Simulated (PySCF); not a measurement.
# Si₄H₁₀: NMR shifts at several levels of theory

Aim: compute the NMR shifts of Si₄H₁₀ (`[SiH3][SiH]([SiH3])[SiH3]`) at several levels, and see how far they spread and what each costs.

The runs use PySCF 2.14.0, with density-fitted response routines of our own; the level of theory stands in each step. All values are computed, except where a source is named. Atoms are numbered from 0 throughout.

**What was measured.**

C. Corminboeuf, T. Heine, J. Weber, Chem. Phys. Lett. 357 (2002) 1 reports: ²⁹Si shift of Si0, Si2, Si3 against TMS (phase not stated) -93.6 ppm; ²⁹Si shift of Si1 against TMS (phase not stated) -136.3 ppm.

The runs below are set against these values where they give the same quantity.

## Step 1: The starting structure

14 atoms, charge 0, multiplicity 1; geometry from: GFN2-xTB. The atoms were then displaced at random by about 0.03 Å, so the start is not that level's minimum.

Bonds of the start (Å): Si0–Si1 2.26, Si1–Si2 2.29, Si1–Si3 2.22, Si0–H4 1.43, Si0–H5 1.50, Si0–H6 1.53, Si1–H7 1.49, Si2–H8 1.51, Si2–H9 1.41, Si2–H10 1.51, Si3–H11 1.51, Si3–H12 1.63, Si3–H13 1.44.

## Step 2: Relaxing the molecule at PBE0-D3(BJ)/def2-SVP

Job settings and geometry (Å):

```
{"job": {"xc": "PBE0", "basis": "def2-SVP", "d3": "d3bj", "grid": 1, "shake": 0.03, "kind": "geom"}, "charge": 0, "multiplicity": 1}
Si     0.036200     2.118670    -0.619020
Si     0.041280     0.086710     0.371770
Si     1.873000    -1.159940    -0.226000
Si    -1.827360    -1.081660     0.115760
H      1.224300     2.920640    -0.571980
H     -0.346230     2.095020    -2.066640
H     -1.025220     3.058350    -0.054710
H      0.233980     0.386560     1.817470
H      3.120030    -0.319910    -0.384660
H      1.690830    -1.920570    -1.400810
H      2.284490    -2.141750     0.847250
H     -2.253610    -1.915610     1.302290
H     -3.165810    -0.184900    -0.134750
H     -1.906680    -1.986370    -1.002060
```

Launch:

```
OMP_NUM_THREADS=1 python probes_run.py task.json out
```

This one command runs all jobs of the session in turn.

Log:

```text
step   0  E = -1163.09096669  max force = 0.071708
step   1  E = -1163.11279829  max force = 0.015263
step   2  E = -1163.11511908  max force = 0.003029
step   3  E = -1163.11539451  max force = 0.001164
step   4  E = -1163.11556235  max force = 0.001630
step   5  E = -1163.11584446  max force = 0.002088
step   6  E = -1163.11600800  max force = 0.002003
step   7  E = -1163.11614356  max force = 0.001068
step   8  E = -1163.11628601  max force = 0.001543
step   9  E = -1163.11645099  max force = 0.002396
step  10  E = -1163.11658605  max force = 0.001980
step  11  E = -1163.11667916  max force = 0.000662
step  12  E = -1163.11669045  max force = 0.000185
optimisation converged
```

Wall time 73 s (1 thread of Arm Neoverse V2, shared host); peak memory 0.5 GiB.

Along the way:

```
step  energy from step 0 (eV)  largest force component (eV/Å)
   0                   0.0000                          3.6874
   1                  -0.5941                          0.7849
   2                  -0.6572                          0.1558
   3                  -0.6647                          0.0599
   4                  -0.6693                          0.0838
   5                  -0.6770                          0.1074
   6                  -0.6814                          0.1030
   7                  -0.6851                          0.0549
   8                  -0.6890                          0.0793
   9                  -0.6935                          0.1232
  10                  -0.6971                          0.1018
  11                  -0.6997                          0.0340
  12                  -0.7000                          0.0095
```

Close pairs (by a distance rule), those that changed most:

```
   bond  before (Å)  after (Å)  change (Å)
Si3–H12       1.630      1.496      -0.135
Si1–Si3       2.219      2.344      +0.125
Si0–Si1       2.261      2.345      +0.085
 Si2–H9       1.411      1.496      +0.084
 Si0–H4       1.434      1.495      +0.061
Si3–H13       1.440      1.496      +0.056
Si1–Si2       2.295      2.345      +0.050
 Si0–H6       1.526      1.496      -0.030
```

The final coordinates are the input of the step that follows.

```
                         at the end point                value
rotational constants (GHz, main isotopes)  1.894, 1.870, 1.046
                        dipole moment (D)                 0.13
```

## Step 3: NMR shieldings: HF/pcSseg-1

Job settings and geometry (Å):

```
{"job": {"kind": "nmr", "xc": "HF", "basis": "pcSseg-1", "pop": false}, "charge": 0, "multiplicity": 1}
Si    -0.039471     2.107040    -0.781149
Si     0.076599     0.166375     0.530499
Si     1.902714    -1.133207    -0.159527
Si    -1.898275    -1.057561     0.220378
H      1.196748     2.933898    -0.627157
H     -0.176492     1.708670    -2.216490
H     -1.227027     2.930140    -0.395392
H      0.234530     0.534716     1.975103
H      3.184406    -0.388946     0.039172
H      1.749986    -1.450861    -1.612983
H      1.961053    -2.414652     0.609293
H     -1.904551    -2.286453     1.072465
H     -3.096118    -0.227026     0.555466
H     -1.984901    -1.466893    -1.215769
```

Method: GIAO HF/pcSseg-1 NMR shielding, non-relativistic, gas phase.

Log:

```text
final grid: 101424 points
cycle   1  E = -1161.4072716788  dE = -5.335e-01  |g| = 3.293e-01  |ddm| = 3.092e+00
cycle   2  E = -1161.4622591810  dE = -5.499e-02  |g| = 9.611e-02  |ddm| = 5.090e-01
cycle   3  E = -1161.4674350939  dE = -5.176e-03  |g| = 3.271e-02  |ddm| = 2.303e-01
cycle   4  E = -1161.4679915430  dE = -5.564e-04  |g| = 4.696e-03  |ddm| = 7.109e-02
cycle   5  E = -1161.4680098482  dE = -1.831e-05  |g| = 1.396e-03  |ddm| = 1.549e-02
cycle   6  E = -1161.4680113892  dE = -1.541e-06  |g| = 3.497e-04  |ddm| = 4.749e-03
cycle   7  E = -1161.4680114985  dE = -1.093e-07  |g| = 6.927e-05  |ddm| = 1.455e-03
cycle   8  E = -1161.4680115043  dE = -5.743e-09  |g| = 1.439e-05  |ddm| = 4.123e-04
cycle   9  E = -1161.4680115045  dE = -2.497e-10  |g| = 2.592e-06  |ddm| = 9.230e-05
converged SCF energy = -1161.4680115045

GIAO shielding tensors (ppm)
atom      isotropic    diamagn.    paramagn.     s11        s22        s33       span
  0 Si     483.588     877.010    -393.422    475.943    481.331    493.490     17.546
  1 Si     514.275     879.717    -365.443    504.689    505.284    532.851     28.162
  2 Si     483.650     876.983    -393.333    477.137    480.426    493.388     16.251
  3 Si     483.632     877.044    -393.413    475.544    481.748    493.602     18.058
  4 H       28.147      29.352      -1.205     24.493     26.025     33.922      9.429
  5 H       28.356      29.660      -1.304     25.137     26.540     33.391      8.253
  6 H       28.151      29.386      -1.236     24.478     26.103     33.872      9.394
  7 H       28.921      30.657      -1.736     25.659     25.675     35.431      9.772
  8 H       28.142      29.346      -1.204     24.497     26.021     33.907      9.410
  9 H       28.354      29.647      -1.293     25.124     26.532     33.406      8.281
 10 H       28.153      29.366      -1.213     24.482     26.095     33.882      9.400
 11 H       28.139      29.383      -1.244     24.497     25.996     33.922      9.425
 12 H       28.158      29.422      -1.264     24.466     26.135     33.872      9.406
 13 H       28.360      29.701      -1.341     25.141     26.553     33.388      8.247
```

Run time: 6.3 s. Hardware: 1 thread of Arm Neoverse V2, shared host; peak memory 0.7 GiB.

Shifts follow as δ = σ(reference) − σ, with reference shieldings (ppm) from runs at the same level and on the same kind of geometry: ¹H TMS 31.69, ²⁹Si TMS 393.4. The references are single molecules in the gas phase. Atoms listed in one row are averaged.

```
                        atoms                           environment  σ (ppm)  δ (ppm)  measured
H4, H5, H6, H8, H9 and 4 more    hydrogen on a silicon bonded to Si    28.22     3.47         –
                           H7  hydrogen on a silicon bonded to 3 Si    28.92     2.76         –
                Si0, Si2, Si3             silicon bonded to Si, 3 H    483.6    -90.2     -93.6
                          Si1             silicon bonded to 3 Si, H    514.3   -120.8    -136.3
```

Measured data from: C. Corminboeuf, T. Heine, J. Weber, Chem. Phys. Lett. 357 (2002) 1, against TMS.

## Step 4: NMR shieldings: LDA/pcSseg-1

Same as in step 3 but for these lines:

```diff
@@ -1,2 +1,2 @@
-{"job": {"kind": "nmr", "xc": "HF", "basis": "pcSseg-1", "pop": false}, "charge": 0, "multiplicity": 1}
+{"job": {"kind": "nmr", "xc": "LDA", "basis": "pcSseg-1", "pop": false}, "charge": 0, "multiplicity": 1}
 Si    -0.039471     2.107040    -0.781149
```

Level: GIAO LDA/pcSseg-1 NMR shielding, non-relativistic, gas phase.

Log:

```text
coarse grid: 12696 points
cycle   1  E = -1159.2230232585  dE = -3.330e-01  |g| = 1.941e-01  |ddm| = 3.223e+00
cycle   2  E = -1159.2310415205  dE = -8.018e-03  |g| = 8.310e-02  |ddm| = 3.558e-01
cycle   3  E = -1159.2326345413  dE = -1.593e-03  |g| = 2.626e-02  |ddm| = 1.426e-01
cycle   4  E = -1159.2328567642  dE = -2.222e-04  |g| = 6.992e-03  |ddm| = 4.996e-02
cycle   5  E = -1159.2328750116  dE = -1.825e-05  |g| = 2.019e-03  |ddm| = 1.352e-02
cycle   6  E = -1159.2328763926  dE = -1.381e-06  |g| = 2.883e-04  |ddm| = 3.241e-03
final grid: 101424 points
cycle   7  E = -1159.2210900782  dE = -3.642e-06  |g| = 6.535e-04  |ddm| = 1.239e-02
cycle   8  E = -1159.2210899827  dE =  9.551e-08  |g| = 8.146e-04  |ddm| = 2.215e-03
cycle   9  E = -1159.2210902238  dE = -2.412e-07  |g| = 1.007e-04  |ddm| = 1.406e-03
cycle  10  E = -1159.2210902277  dE = -3.869e-09  |g| = 3.041e-05  |ddm| = 2.082e-04
cycle  11  E = -1159.2210902279  dE = -2.576e-10  |g| = 7.077e-06  |ddm| = 5.059e-05
converged SCF energy = -1159.2210902279

GIAO shielding tensors (ppm)
atom      isotropic    diamagn.    paramagn.     s11        s22        s33       span
  0 Si     432.447     881.594    -449.148    420.489    425.167    451.685     31.196
  1 Si     460.160     883.543    -423.383    454.860    455.792    469.827     14.967
  2 Si     432.512     881.582    -449.069    422.321    423.698    451.518     29.198
  3 Si     432.595     881.637    -449.041    420.052    425.896    451.838     31.786
  4 H       26.860      28.320      -1.460     23.185     24.770     32.625      9.440
  5 H       27.099      28.816      -1.717     23.976     25.336     31.985      8.008
  6 H       26.871      28.362      -1.492     23.186     24.848     32.579      9.393
  7 H       27.233      29.421      -2.188     24.093     24.115     33.492      9.399
  8 H       26.855      28.319      -1.464     23.192     24.764     32.610      9.418
  9 H       27.103      28.810      -1.707     23.969     25.332     32.008      8.040
 10 H       26.868      28.347      -1.478     23.178     24.843     32.584      9.406
 11 H       26.853      28.363      -1.510     23.194     24.738     32.627      9.434
 12 H       26.878      28.403      -1.525     23.172     24.883     32.580      9.408
 13 H       27.100      28.862      -1.762     23.975     25.348     31.978      8.003
```

Run time: 11 s. Hardware: 1 thread of Arm Neoverse V2, shared host; peak memory 0.62 GiB.

This run: δ Si0 -114.2, Si1 -141.8, H4 3.88, H7 3.59 ppm (means over like atoms).

## Step 5: Shielding tensors: PBE/pcSseg-1

Same as in step 4 but for these lines:

```diff
@@ -1,2 +1,2 @@
-{"job": {"kind": "nmr", "xc": "LDA", "basis": "pcSseg-1", "pop": false}, "charge": 0, "multiplicity": 1}
+{"job": {"kind": "nmr", "xc": "PBE", "basis": "pcSseg-1", "pop": false}, "charge": 0, "multiplicity": 1}
 Si    -0.039471     2.107040    -0.781149
```

Level: GIAO PBE/pcSseg-1 NMR shielding, non-relativistic, gas phase.

Log:

```text
coarse grid: 12696 points
cycle   1  E = -1163.2754928941  dE = -3.393e-01  |g| = 1.775e-01  |ddm| = 3.245e+00
cycle   2  E = -1163.2838637503  dE = -8.371e-03  |g| = 8.433e-02  |ddm| = 3.358e-01
cycle   3  E = -1163.2853539399  dE = -1.490e-03  |g| = 2.430e-02  |ddm| = 1.158e-01
cycle   4  E = -1163.2855863656  dE = -2.324e-04  |g| = 6.722e-03  |ddm| = 5.174e-02
cycle   5  E = -1163.2856019330  dE = -1.557e-05  |g| = 1.419e-03  |ddm| = 1.087e-02
cycle   6  E = -1163.2856023480  dE = -4.150e-07  |g| = 2.734e-04  |ddm| = 2.113e-03
final grid: 101424 points
cycle   7  E = -1163.3129798865  dE = -8.915e-06  |g| = 3.524e-03  |ddm| = 1.517e-02
cycle   8  E = -1163.3129786564  dE =  1.230e-06  |g| = 3.256e-03  |ddm| = 7.543e-03
cycle   9  E = -1163.3129813986  dE = -2.742e-06  |g| = 7.756e-04  |ddm| = 5.657e-03
cycle  10  E = -1163.3129816443  dE = -2.457e-07  |g| = 8.739e-05  |ddm| = 1.341e-03
cycle  11  E = -1163.3129816464  dE = -2.164e-09  |g| = 9.403e-06  |ddm| = 1.291e-04
cycle  12  E = -1163.3129816465  dE = -1.864e-11  |g| = 3.587e-06  |ddm| = 2.009e-05
converged SCF energy = -1163.3129816465

GIAO shielding tensors (ppm)
atom      isotropic    diamagn.    paramagn.     s11        s22        s33       span
  0 Si     440.477     880.924    -440.447    429.592    434.506    457.334     27.743
  1 Si     470.288     883.301    -413.013    463.919    464.790    482.156     18.236
  2 Si     440.518     880.910    -440.393    431.149    433.208    457.197     26.048
  3 Si     440.623     880.968    -440.344    429.211    435.186    457.473     28.262
  4 H       27.364      28.912      -1.548     23.804     25.320     32.968      9.164
  5 H       27.592      29.390      -1.798     24.551     25.850     32.375      7.824
  6 H       27.373      28.953      -1.580     23.800     25.396     32.922      9.122
  7 H       27.860      30.115      -2.255     24.758     24.780     34.044      9.286
  8 H       27.359      28.909      -1.551     23.810     25.313     32.953      9.144
  9 H       27.595      29.382      -1.788     24.543     25.846     32.396      7.853
 10 H       27.371      28.938      -1.567     23.795     25.390     32.929      9.134
 11 H       27.357      28.955      -1.598     23.812     25.289     32.969      9.157
 12 H       27.380      28.995      -1.614     23.787     25.430     32.924      9.137
 13 H       27.594      29.436      -1.843     24.550     25.862     32.369      7.819
```

Run time: 15 s. Hardware: 1 thread of Arm Neoverse V2, shared host; peak memory 0.54 GiB.

In short: δ Si0 -105.9, Si1 -135.7, H4 3.75, H7 3.34 ppm (means over like atoms).

## Step 6: Shielding tensors: BLYP/pcSseg-1

Same as in step 5 but for these lines:

```diff
@@ -1,2 +1,2 @@
-{"job": {"kind": "nmr", "xc": "PBE", "basis": "pcSseg-1", "pop": false}, "charge": 0, "multiplicity": 1}
+{"job": {"kind": "nmr", "xc": "BLYP", "basis": "pcSseg-1", "pop": false}, "charge": 0, "multiplicity": 1}
 Si    -0.039471     2.107040    -0.781149
```

Method: GIAO BLYP/pcSseg-1 NMR shielding, non-relativistic, gas phase.

Log:

```text
coarse grid: 12696 points
cycle   1  E = -1163.8628688313  dE = -3.481e-01  |g| = 1.927e-01  |ddm| = 3.246e+00
cycle   2  E = -1163.8725286198  dE = -9.660e-03  |g| = 1.079e-01  |ddm| = 3.963e-01
cycle   3  E = -1163.8754020551  dE = -2.873e-03  |g| = 3.747e-02  |ddm| = 1.765e-01
cycle   4  E = -1163.8759717147  dE = -5.697e-04  |g| = 7.690e-03  |ddm| = 7.500e-02
cycle   5  E = -1163.8759892595  dE = -1.754e-05  |g| = 2.166e-03  |ddm| = 1.268e-02
cycle   6  E = -1163.8759902989  dE = -1.039e-06  |g| = 4.423e-04  |ddm| = 3.429e-03
final grid: 101424 points
cycle   7  E = -1163.8981134531  dE = -3.403e-06  |g| = 2.815e-03  |ddm| = 1.628e-02
cycle   8  E = -1163.8981118909  dE =  1.562e-06  |g| = 3.295e-03  |ddm| = 8.820e-03
cycle   9  E = -1163.8981153514  dE = -3.461e-06  |g| = 4.589e-04  |ddm| = 5.600e-03
cycle  10  E = -1163.8981154298  dE = -7.839e-08  |g| = 4.934e-05  |ddm| = 7.406e-04
cycle  11  E = -1163.8981154305  dE = -7.269e-10  |g| = 3.833e-06  |ddm| = 7.844e-05
converged SCF energy = -1163.8981154305

GIAO shielding tensors (ppm)
atom      isotropic    diamagn.    paramagn.     s11        s22        s33       span
  0 Si     427.478     880.634    -453.156    415.719    420.828    445.887     30.168
  1 Si     449.387     883.258    -433.872    443.961    444.851    459.348     15.386
  2 Si     427.529     880.624    -453.095    417.257    419.566    445.763     28.506
  3 Si     427.622     880.685    -453.063    415.344    421.495    446.026     30.681
  4 H       27.629      29.238      -1.609     24.216     25.652     33.020      8.805
  5 H       27.859      29.873      -2.014     24.958     26.162     32.457      7.500
  6 H       27.637      29.286      -1.649     24.212     25.725     32.974      8.762
  7 H       28.155      30.344      -2.189     25.209     25.230     34.025      8.815
  8 H       27.625      29.238      -1.613     24.223     25.645     33.006      8.783
  9 H       27.861      29.867      -2.006     24.949     26.157     32.477      7.528
 10 H       27.636      29.279      -1.642     24.207     25.719     32.982      8.775
 11 H       27.623      29.289      -1.667     24.224     25.622     33.022      8.797
 12 H       27.644      29.331      -1.686     24.198     25.759     32.976      8.777
 13 H       27.861      29.923      -2.062     24.957     26.174     32.452      7.495
```

It took 14 s on 1 thread of Arm Neoverse V2, shared host; peak memory 0.54 GiB.

This run: δ Si0 -104.1, Si1 -125.9, H4 3.65, H7 3.21 ppm (means over like atoms).

## Step 7: NMR shieldings: BP86/pcSseg-1

Same as in step 6 but for these lines:

```diff
@@ -1,2 +1,2 @@
-{"job": {"kind": "nmr", "xc": "BLYP", "basis": "pcSseg-1", "pop": false}, "charge": 0, "multiplicity": 1}
+{"job": {"kind": "nmr", "xc": "BP86", "basis": "pcSseg-1", "pop": false}, "charge": 0, "multiplicity": 1}
 Si    -0.039471     2.107040    -0.781149
```

Method: GIAO BP86/pcSseg-1 NMR shielding, non-relativistic, gas phase.

Log:

```text
coarse grid: 12696 points
cycle   1  E = -1164.0136882184  dE = -3.408e-01  |g| = 1.762e-01  |ddm| = 3.236e+00
cycle   2  E = -1164.0219232158  dE = -8.235e-03  |g| = 8.659e-02  |ddm| = 3.372e-01
cycle   3  E = -1164.0234420083  dE = -1.519e-03  |g| = 2.843e-02  |ddm| = 1.295e-01
cycle   4  E = -1164.0237589368  dE = -3.169e-04  |g| = 7.195e-03  |ddm| = 5.848e-02
cycle   5  E = -1164.0237763919  dE = -1.746e-05  |g| = 1.773e-03  |ddm| = 1.202e-02
cycle   6  E = -1164.0237770656  dE = -6.737e-07  |g| = 3.122e-04  |ddm| = 2.601e-03
final grid: 101424 points
cycle   7  E = -1164.0515723450  dE = -8.950e-06  |g| = 2.496e-03  |ddm| = 1.653e-02
cycle   8  E = -1164.0515725129  dE = -1.679e-07  |g| = 1.320e-03  |ddm| = 3.459e-03
cycle   9  E = -1164.0515727806  dE = -2.677e-07  |g| = 6.124e-04  |ddm| = 2.977e-03
cycle  10  E = -1164.0515729225  dE = -1.419e-07  |g| = 3.593e-05  |ddm| = 1.165e-03
cycle  11  E = -1164.0515729231  dE = -5.323e-10  |g| = 1.546e-05  |ddm| = 9.262e-05
converged SCF energy = -1164.0515729231

GIAO shielding tensors (ppm)
atom      isotropic    diamagn.    paramagn.     s11        s22        s33       span
  0 Si     438.112     880.903    -442.790    427.361    432.132    454.843     27.482
  1 Si     467.210     883.385    -416.175    460.947    461.810    478.874     17.927
  2 Si     438.139     880.889    -442.751    428.848    430.866    454.702     25.855
  3 Si     438.265     880.948    -442.684    427.000    432.805    454.988     27.988
  4 H       27.434      28.976      -1.543     23.897     25.404     33.000      9.103
  5 H       27.660      29.492      -1.831     24.640     25.926     32.416      7.776
  6 H       27.441      29.019      -1.577     23.892     25.479     32.954      9.062
  7 H       27.939      30.195      -2.256     24.865     24.886     34.065      9.200
  8 H       27.429      28.974      -1.546     23.904     25.397     32.986      9.082
  9 H       27.663      29.485      -1.822     24.631     25.921     32.436      7.805
 10 H       27.441      29.006      -1.565     23.888     25.473     32.961      9.073
 11 H       27.427      29.022      -1.595     23.906     25.373     33.001      9.096
 12 H       27.449      29.062      -1.613     23.879     25.513     32.955      9.077
 13 H       27.662      29.540      -1.877     24.639     25.938     32.410      7.771
```

It took 15 s on 1 thread of Arm Neoverse V2, shared host; peak memory 0.58 GiB.

This run: δ Si0 -104.3, Si1 -133.3, H4 3.75, H7 3.33 ppm (means over like atoms).

## Step 8: Shielding tensors: OPBE/pcSseg-1

Same as in step 7 but for these lines:

```diff
@@ -1,2 +1,2 @@
-{"job": {"kind": "nmr", "xc": "BP86", "basis": "pcSseg-1", "pop": false}, "charge": 0, "multiplicity": 1}
+{"job": {"kind": "nmr", "xc": "OPBE", "basis": "pcSseg-1", "pop": false}, "charge": 0, "multiplicity": 1}
 Si    -0.039471     2.107040    -0.781149
```

Method: GIAO OPBE/pcSseg-1 NMR shielding, non-relativistic, gas phase.

Log:

```text
coarse grid: 12696 points
cycle   1  E = -1163.7393311465  dE = -3.621e-01  |g| = 1.385e-01  |ddm| = 3.299e+00
cycle   2  E = -1163.7470471916  dE = -7.716e-03  |g| = 4.779e-02  |ddm| = 3.470e-01
cycle   3  E = -1163.7478851247  dE = -8.379e-04  |g| = 1.639e-02  |ddm| = 9.172e-02
cycle   4  E = -1163.7479855748  dE = -1.005e-04  |g| = 6.052e-03  |ddm| = 3.799e-02
cycle   5  E = -1163.7479987798  dE = -1.321e-05  |g| = 7.350e-04  |ddm| = 1.008e-02
cycle   6  E = -1163.7479988942  dE = -1.144e-07  |g| = 8.130e-05  |ddm| = 1.330e-03
final grid: 101424 points
cycle   7  E = -1163.7727522243  dE = -1.249e-04  |g| = 1.207e-02  |ddm| = 4.216e-02
cycle   8  E = -1163.7727567856  dE = -4.561e-06  |g| = 5.062e-03  |ddm| = 6.303e-03
cycle   9  E = -1163.7727581092  dE = -1.324e-06  |g| = 9.371e-04  |ddm| = 3.875e-03
cycle  10  E = -1163.7727584491  dE = -3.399e-07  |g| = 1.345e-04  |ddm| = 1.764e-03
cycle  11  E = -1163.7727584552  dE = -6.120e-09  |g| = 3.390e-05  |ddm| = 2.403e-04
cycle  12  E = -1163.7727584557  dE = -4.159e-10  |g| = 3.714e-06  |ddm| = 5.612e-05
converged SCF energy = -1163.7727584557

GIAO shielding tensors (ppm)
atom      isotropic    diamagn.    paramagn.     s11        s22        s33       span
  0 Si     458.344     881.027    -422.683    448.370    453.774    472.888     24.518
  1 Si     494.253     883.263    -389.011    487.132    487.953    507.673     20.541
  2 Si     458.339     881.007    -422.668    449.644    452.593    472.780     23.136
  3 Si     458.509     881.065    -422.556    448.059    454.451    473.018     24.958
  4 H       27.424      28.944      -1.520     23.831     25.344     33.097      9.267
  5 H       27.627      29.233      -1.605     24.511     25.855     32.516      8.005
  6 H       27.430      28.974      -1.544     23.817     25.422     33.052      9.235
  7 H       27.943      30.277      -2.334     24.738     24.761     34.331      9.594
  8 H       27.417      28.936      -1.519     23.833     25.335     33.083      9.251
  9 H       27.630      29.223      -1.594     24.501     25.851     32.537      8.035
 10 H       27.430      28.955      -1.525     23.816     25.415     33.058      9.242
 11 H       27.417      28.980      -1.563     23.838     25.313     33.099      9.262
 12 H       27.439      29.016      -1.577     23.806     25.458     33.054      9.248
 13 H       27.629      29.277      -1.648     24.510     25.867     32.511      8.000
```

It took 15 s on 1 thread of Arm Neoverse V2, shared host; peak memory 0.6 GiB.

Key values: δ Si0 -98.1, Si1 -134.0, H4 3.74, H7 3.29 ppm (means over like atoms).

[end of part 1 of 2]
